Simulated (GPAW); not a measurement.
A run of GPAW 26.7.0:

Contents of run.py:

```python
from ase import Atoms
from ase.eos import EquationOfState
from ase.io import Trajectory
from ase.units import GPa
from gpaw import GPAW, PW

atoms = Atoms(['Hf', 'Te', 'Se', 'Se', 'Se', 'Se'],
              cell=[[6.626862, 0.0, 0.0],
                    [0.0, 3.866784, 0.0],
                    [-0.04417, 0.0, 6.848596]],
              scaled_positions=[[0.0, 0.5, 0.5],
                                [0.0, 0.0, 0.0],
                                [0.235258, 0.0, 0.343347],
                                [0.757593, 0.5, 0.18278],
                                [0.242407, 0.5, 0.81722],
                                [0.764742, 0.0, 0.656653]],
              pbc=True)

traj = Trajectory('eos.traj', 'w')
volumes, energies = [], []
for x in [0.94, 0.96, 0.98, 1.0, 1.02, 1.04, 1.06]:
    a = atoms.copy()
    a.set_cell(atoms.cell * x**(1 / 3), scale_atoms=True)
    calc = GPAW(mode=PW(600),
                xc='LDA',
                kpts={'size': (3, 5, 3), 'gamma': True},
                occupations={'name': 'fermi-dirac', 'width': 0.05},
                nbands=38,
                convergence={'density': 1e-05, 'energy': 1e-05},
                maxiter=150,
                txt=f'eos-{x:.2f}.txt')
    a.calc = calc
    energies.append(a.get_potential_energy(force_consistent=True))
    volumes.append(a.get_volume())
    p = -a.get_stress()[:3].mean() / GPa
    calc.write(f'eos-{x:.2f}.gpw')
    traj.write(a)
    print(f'{x:.2f} {volumes[-1]:10.4f} A^3 {energies[-1]:14.6f} eV {p:9.3f} GPa', flush=True)

v0, e0, B = EquationOfState(volumes, energies, eos='birchmurnaghan').fit()
print(f'V0 = {v0:.4f} A^3, E0 = {e0:.6f} eV, B0 = {B / GPa:.2f} GPa')
```

Potentials or basis: the program's PAW data sets (release 1.2.1) made for this functional, pw.

Command:

```sh
$ OMP_NUM_THREADS=1 python run.py
```

Hardware: 1 thread of Intel(R) Xeon(R) 6975P-C (Granite Rapids) (shared host).

Estimate the wall time of this run.

Wall time 4.6 min on 1 thread of Intel(R) Xeon(R) 6975P-C (Granite Rapids) (shared host), peak memory 0.45 GiB. Counts: scf iterations 84, plane waves 5543, bands 38, k points 15.
